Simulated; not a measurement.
# C6H11Cl: single points with varied inputs, part 2 of 2

Gaussian basis; the settings change from run to run.

### Step 8. MP2/cc-pVDZ

Set apart from the defaults: density fitting with def2-universal-jkfit, correlated electrons set to outside_noble_gas.

File in.yaml:

```yaml
crystal:
  periodic: [false, false, false]
  atoms:
    - {symbol: Cl, position_ang: [-0.679950, -2.481093, 0.331665]}
    - {symbol: C, position_ang: [0.300028, -1.084007, 0.930084]}
    - {symbol: C, position_ang: [1.301389, -0.664082, -0.130584]}
    - {symbol: C, position_ang: [0.638847, 0.001434, -1.327710]}
    - {symbol: C, position_ang: [-0.243276, 1.165049, -0.895491]}
    - {symbol: C, position_ang: [-1.278011, 0.721617, 0.130008]}
    - {symbol: C, position_ang: [-0.618032, 0.057064, 1.329082]}
    - {symbol: H, position_ang: [0.815725, -1.481369, 1.804525]}
    - {symbol: H, position_ang: [1.988511, 0.046542, 0.347388]}
    - {symbol: H, position_ang: [1.898064, -1.525629, -0.438415]}
    - {symbol: H, position_ang: [0.032820, -0.739164, -1.859672]}
    - {symbol: H, position_ang: [1.406108, 0.341814, -2.028523]}
    - {symbol: H, position_ang: [-0.738071, 1.607432, -1.764693]}
    - {symbol: H, position_ang: [0.384460, 1.953045, -0.459345]}
    - {symbol: H, position_ang: [-1.973328, 0.014567, -0.334050]}
    - {symbol: H, position_ang: [-1.874336, 1.574309, 0.466165]}
    - {symbol: H, position_ang: [0.003202, 0.792445, 1.857159]}
    - {symbol: H, position_ang: [-1.364167, -0.299977, 2.042418]}
basis:
  gaussian: {orbitals: cc-pVDZ, fitting: {mean_field: def2-universal-jkfit}}
hamiltonian: {xc: {name: HF}}
correlation: {method: mp2, electrons: outside_noble_gas}
output: {forces: true}
```

On the command line:

```console
> dft run in.yaml --threads 2 --pin off --events-out ev --progress --plain --max-ram 32768MiB --backend cpu
```

The log of the run:

```text
Functional definition: HF
  name "HF"
  cite "Fock, Z. Phys. 61, 126 (1930) doi:10.1007/BF01340294"
  parent pbe
  exchange = exact_x
  correlation = 0
776 factors; integrals over basis functions are off by at most 2.2e-1 eV
mean field evaluation 1: about -18857.8445 eV, gradient 3.4e1 eV
mean field evaluation 2: about -18861.0825 eV, gradient 1.3e1 eV
mean field evaluation 4: about -18861.5732 eV, gradient 5.9e-1 eV
mean field evaluation 8: about -18861.5746 eV, gradient 2.1e-6 eV
mean field -18861.57461574 eV, -693.1500822940 hartree, gradient 2.1e-6 eV, S^2 0.000000; 0 other end points of the search recorded, 0 dependent functions left out
11 core orbitals not correlated: weight in the atoms' cores, before any rotation towards them, 1.000 or more for the frozen orbitals, at most 0.000 for the correlated occupied ones
reference -18861.57461574 eV, -693.1500822940 hartree; 21, 21 occupied and 125, 125 virtual orbitals, 776 factors
second order -26.83926346 eV of doubles, -0.00000000 eV of singles
the calculation of the forces begins
Total energy: -18888.41387920 eV, -694.1364070338 hartree
Atom 0 at    -0.679950    -2.481093     0.331665 Å, force    -0.135919    -0.153900    -0.102696 eV/Å
Atom 1 at     0.300028    -1.084007     0.930084 Å, force    -0.143809    -0.177474    -0.101424 eV/Å
Atom 2 at     1.301389    -0.664082    -0.130584 Å, force     0.020165     0.048443     0.000348 eV/Å
Atom 3 at     0.638847     0.001434    -1.327710 Å, force    -0.020452    -0.017438     0.001390 eV/Å
Atom 4 at    -0.243276     1.165049    -0.895491 Å, force     0.007564    -0.012148     0.015948 eV/Å
Atom 5 at    -1.278011     0.721617     0.130008 Å, force    -0.003054    -0.023975    -0.011840 eV/Å
Atom 6 at    -0.618032     0.057064     1.329082 Å, force     0.018188     0.049186     0.001852 eV/Å
Atom 7 at     0.815725    -1.481369     1.804525 Å, force     0.218914    -0.109147     0.341789 eV/Å
Atom 8 at     1.988511     0.046542     0.347388 Å, force     0.218729     0.244624     0.147812 eV/Å
Atom 9 at     1.898064    -1.525629    -0.438415 Å, force     0.207363    -0.304906    -0.104760 eV/Å
Atom 10 at     0.032820    -0.739164    -1.859672 Å, force    -0.211510    -0.240962    -0.171037 eV/Å
Atom 11 at     1.406108     0.341814    -2.028523 Å, force     0.264603     0.118324    -0.239880 eV/Å
Atom 12 at    -0.738071     1.607432    -1.764693 Å, force    -0.169404     0.152647    -0.298177 eV/Å
Atom 13 at     0.384460     1.953045    -0.459345 Å, force     0.212128     0.247953     0.156441 eV/Å
Atom 14 at    -1.973328     0.014567    -0.334050 Å, force    -0.222084    -0.236989    -0.162996 eV/Å
Atom 15 at    -1.874336     1.574309     0.466165 Å, force    -0.203644     0.294249     0.116209 eV/Å
Atom 16 at     0.003202     0.792445     1.857159 Å, force     0.201963     0.250923     0.160562 eV/Å
Atom 17 at    -1.364167    -0.299977     2.042418 Å, force    -0.259740    -0.129411     0.250459 eV/Å
Dipole moment:     0.193982     0.347124     0.083585 e Å
```

Run time: 3.6 s. Hardware: 2 threads of AMD EPYC 7R13, shared host.

Largest force 0.420 eV/Å, dipole 1.95 D.

### Step 9. PBE0/aug-cc-pVDZ

Options: coordinates scaled by 1.05, D3(BJ) dispersion, high accuracy.

File in.yaml:

```yaml
crystal:
  periodic: [false, false, false]
  atoms:
    - {symbol: Cl, position_ang: [-0.713947, -2.605148, 0.348248]}
    - {symbol: C, position_ang: [0.315029, -1.138208, 0.976588]}
    - {symbol: C, position_ang: [1.366458, -0.697286, -0.137113]}
    - {symbol: C, position_ang: [0.670789, 0.001506, -1.394095]}
    - {symbol: C, position_ang: [-0.255439, 1.223302, -0.940265]}
    - {symbol: C, position_ang: [-1.341911, 0.757697, 0.136509]}
    - {symbol: C, position_ang: [-0.648933, 0.059917, 1.395536]}
    - {symbol: H, position_ang: [0.856511, -1.555438, 1.894752]}
    - {symbol: H, position_ang: [2.087936, 0.048869, 0.364757]}
    - {symbol: H, position_ang: [1.992967, -1.601910, -0.460336]}
    - {symbol: H, position_ang: [0.034461, -0.776122, -1.952655]}
    - {symbol: H, position_ang: [1.476413, 0.358905, -2.129949]}
    - {symbol: H, position_ang: [-0.774975, 1.687804, -1.852928]}
    - {symbol: H, position_ang: [0.403683, 2.050697, -0.482312]}
    - {symbol: H, position_ang: [-2.071994, 0.015295, -0.350753]}
    - {symbol: H, position_ang: [-1.968053, 1.653025, 0.489473]}
    - {symbol: H, position_ang: [0.003362, 0.832067, 1.950017]}
    - {symbol: H, position_ang: [-1.432375, -0.314976, 2.144539]}
basis:
  gaussian: {orbitals: aug-cc-pVDZ}
hamiltonian: {xc: {name: PBE0}, dispersion: d3bj}
accuracy: high
```

Same command.

The log of the run:

```text
Functional definition: PBE0
  name "PBE0"
  cite "Adamo & Barone, J. Chem. Phys. 110, 6158 (1999) doi:10.1063/1.478522"
  cite "Perdew, Burke & Ernzerhof, Phys. Rev. Lett. 77, 3865 (1996) doi:10.1103/PhysRevLett.77.3865"
  parent pbe
  parameter a = 0.25
  parameter kappa = 0.804
  parameter beta = 0.06672455060314922
  exchange = (1 - a)*pbe_x(kappa = kappa, mu = beta*pi^2/3) + a*exact_x
  correlation = pbe_c(beta = beta)
5161 factors; integrals over basis functions are off by at most 4.1e-9 eV
mean field evaluation 1: about -18898.9419 eV, gradient 7.3e1 eV
mean field evaluation 2: about -18881.5895 eV, gradient 1.1e2 eV
mean field evaluation 4: about -18912.8954 eV, gradient 4.9e0 eV
mean field evaluation 8: about -18913.1165 eV, gradient 5.7e-1 eV
mean field evaluation 16: about -18913.1173 eV, gradient 1.5e-4 eV
mean field -18913.11734801 eV, -695.0442427678 hartree, gradient 3.8e-8 eV, S^2 0.000000; 0 other end points of the search recorded, 0 dependent functions left out
reference -18913.11735608 eV, -695.0442430645 hartree; 32, 32 occupied and 232, 232 virtual orbitals, 5161 factors
Total energy: -18913.53392490 eV, -695.0595516862 hartree
```

Run time: 36 s. Hardware: 2 threads of AMD EPYC 7R13, shared host; peak memory 2.7 GiB.

### Step 10. PBE/def2-TZVPD

This run has D4 dispersion, the search for lower states set to light.

File in.yaml:

```yaml
crystal:
  periodic: [false, false, false]
  atoms:
    - {symbol: Cl, position_ang: [-0.679950, -2.481093, 0.331665]}
    - {symbol: C, position_ang: [0.300028, -1.084007, 0.930084]}
    - {symbol: C, position_ang: [1.301389, -0.664082, -0.130584]}
    - {symbol: C, position_ang: [0.638847, 0.001434, -1.327710]}
    - {symbol: C, position_ang: [-0.243276, 1.165049, -0.895491]}
    - {symbol: C, position_ang: [-1.278011, 0.721617, 0.130008]}
    - {symbol: C, position_ang: [-0.618032, 0.057064, 1.329082]}
    - {symbol: H, position_ang: [0.815725, -1.481369, 1.804525]}
    - {symbol: H, position_ang: [1.988511, 0.046542, 0.347388]}
    - {symbol: H, position_ang: [1.898064, -1.525629, -0.438415]}
    - {symbol: H, position_ang: [0.032820, -0.739164, -1.859672]}
    - {symbol: H, position_ang: [1.406108, 0.341814, -2.028523]}
    - {symbol: H, position_ang: [-0.738071, 1.607432, -1.764693]}
    - {symbol: H, position_ang: [0.384460, 1.953045, -0.459345]}
    - {symbol: H, position_ang: [-1.973328, 0.014567, -0.334050]}
    - {symbol: H, position_ang: [-1.874336, 1.574309, 0.466165]}
    - {symbol: H, position_ang: [0.003202, 0.792445, 1.857159]}
    - {symbol: H, position_ang: [-1.364167, -0.299977, 2.042418]}
basis:
  gaussian: {orbitals: def2-TZVPD}
hamiltonian: {xc: {name: PBE}, dispersion: d4}
scf: {lower_state_search: light}
output: {forces: true}
```

On the command line:

```console
> dft run in.yaml --threads 2 --pin off --events-out ev --progress --plain --max-ram 32768MiB --backend cuda --devices 0, --max-vram 18GiB
```

The log of the run:

```text
Functional definition: PBE
  name "PBE"
  cite "Perdew, Burke & Ernzerhof, Phys. Rev. Lett. 77, 3865 (1996) doi:10.1103/PhysRevLett.77.3865"
  parent pbe
  parameter kappa = 0.804
  parameter beta = 0.06672455060314922
  exchange = pbe_x(kappa = kappa, mu = beta*pi^2/3)
  correlation = pbe_c(beta = beta)
1885 factors; their error is unknown
mean field evaluation 1: about -18890.5893 eV, gradient 9.7e1 eV
mean field evaluation 2: about -18746.1662 eV, gradient 2.4e2 eV
mean field evaluation 4: about -18913.1048 eV, gradient 1.3e1 eV
mean field evaluation 8: about -18913.5165 eV, gradient 4.0e-1 eV
mean field evaluation 16: about -18913.4260 eV, gradient 1.5e-2 eV
mean field -18913.42600582 eV, -695.0555857334 hartree, gradient 6.5e-5 eV, S^2 0.000000; 0 other end points of the search recorded, 0 dependent functions left out
the calculation of the forces begins
reference -18913.42607255 eV, -695.0555881856 hartree; 32, 32 occupied and 335, 335 virtual orbitals, 1885 factors
Total energy: -18913.91326162 eV, -695.0734920536 hartree
Atom 0 at    -0.679950    -2.481093     0.331665 Å, force    -0.215669    -0.332979    -0.119090 eV/Å
Atom 1 at     0.300028    -1.084007     0.930084 Å, force     0.070985     0.094924     0.046447 eV/Å
Atom 2 at     1.301389    -0.664082    -0.130584 Å, force     0.005366    -0.018730    -0.028010 eV/Å
Atom 3 at     0.638847     0.001434    -1.327710 Å, force     0.031713     0.028084    -0.014287 eV/Å
Atom 4 at    -0.243276     1.165049    -0.895491 Å, force    -0.021394    -0.001871    -0.027208 eV/Å
Atom 5 at    -1.278011     0.721617     0.130008 Å, force    -0.005538     0.042080     0.014041 eV/Å
Atom 6 at    -0.618032     0.057064     1.329082 Å, force    -0.033837    -0.004001     0.001802 eV/Å
Atom 7 at     0.815725    -1.481369     1.804525 Å, force     0.126444    -0.096618     0.214004 eV/Å
Atom 8 at     1.988511     0.046542     0.347388 Å, force     0.164216     0.154608     0.108068 eV/Å
Atom 9 at     1.898064    -1.525629    -0.438415 Å, force     0.149521    -0.190114    -0.065362 eV/Å
Atom 10 at     0.032820    -0.739164    -1.859672 Å, force    -0.131684    -0.167239    -0.130300 eV/Å
Atom 11 at     1.406108     0.341814    -2.028523 Å, force     0.169393     0.069334    -0.167848 eV/Å
Atom 12 at    -0.738071     1.607432    -1.764693 Å, force    -0.107947     0.111101    -0.196837 eV/Å
Atom 13 at     0.384460     1.953045    -0.459345 Å, force     0.140018     0.184456     0.092990 eV/Å
Atom 14 at    -1.973328     0.014567    -0.334050 Å, force    -0.166857    -0.154024    -0.103552 eV/Å
Atom 15 at    -1.874336     1.574309     0.466165 Å, force    -0.145804     0.187756     0.071851 eV/Å
Atom 16 at     0.003202     0.792445     1.857159 Å, force     0.136364     0.165072     0.129249 eV/Å
Atom 17 at    -1.364167    -0.299977     2.042418 Å, force    -0.165290    -0.071837     0.174043 eV/Å
Dipole moment:     0.204490     0.381320     0.080508 e Å
```

Run time: 4.6 s. Hardware: 1 × H100 (card shared with other runs) with 2 threads of AMD EPYC 7R13, shared host.

Largest force 0.414 eV/Å, dipole 2.11 D.

### Step 11. All runs side by side

```csv
level,charge,multiplicity,geometry,functions,energy (eV),time
r2SCAN0/6-31G,1,2,"relaxed, point charge",89,-18901.720,34 s
PBE0-DH/6-31G,0,1,relaxed,89,-18907.877,3 s
MP2/def2-mTZVPP,0,1,relaxed,196,-18891.470,13 s
B2PLYP/def2-SVPD,-1,2,relaxed,235,-18903.992,40 s
B3LYP5/6-31G,-1,2,"relaxed, point charge",89,-18914.229,8 s
PBE0/cc-pVTZ-DK,0,3,shaken,368,-18936.993,17 s
MP2/cc-pVDZ,0,1,relaxed,157,-18888.414,3.6 s
PBE0/aug-cc-pVDZ,0,1,scaled,264,-18913.534,36 s
PBE/def2-TZVPD,0,1,relaxed,367,-18913.913,4.6 s
```

### Step 12. Summary of results

This closing draws on all 2 parts.

| quantity | value |
| --- | --- |
| runs | 9 |
| quickest | PBE0-DH/6-31G, 3 s |
| slowest | B2PLYP/def2-SVPD, 40 s |
| spread of total energies, same state and geometry | 25.5 eV |
| dipole, same state and geometry | 1.95 to 2.17 D |

Run time spans a factor of 13, from PBE0-DH/6-31G to B2PLYP/def2-SVPD. The jobs differ in tasks and options as well as level. The totals spread over 25 eV; they can't be compared across methods or bases. At the PBE0-D4/def2-TZVP geometry and in the same state, runs without warnings or point charges leave forces up to 0.42 eV/Å (MP2/cc-pVDZ). At that geometry and state the dipole changes by 11 % between the lowest and highest value.
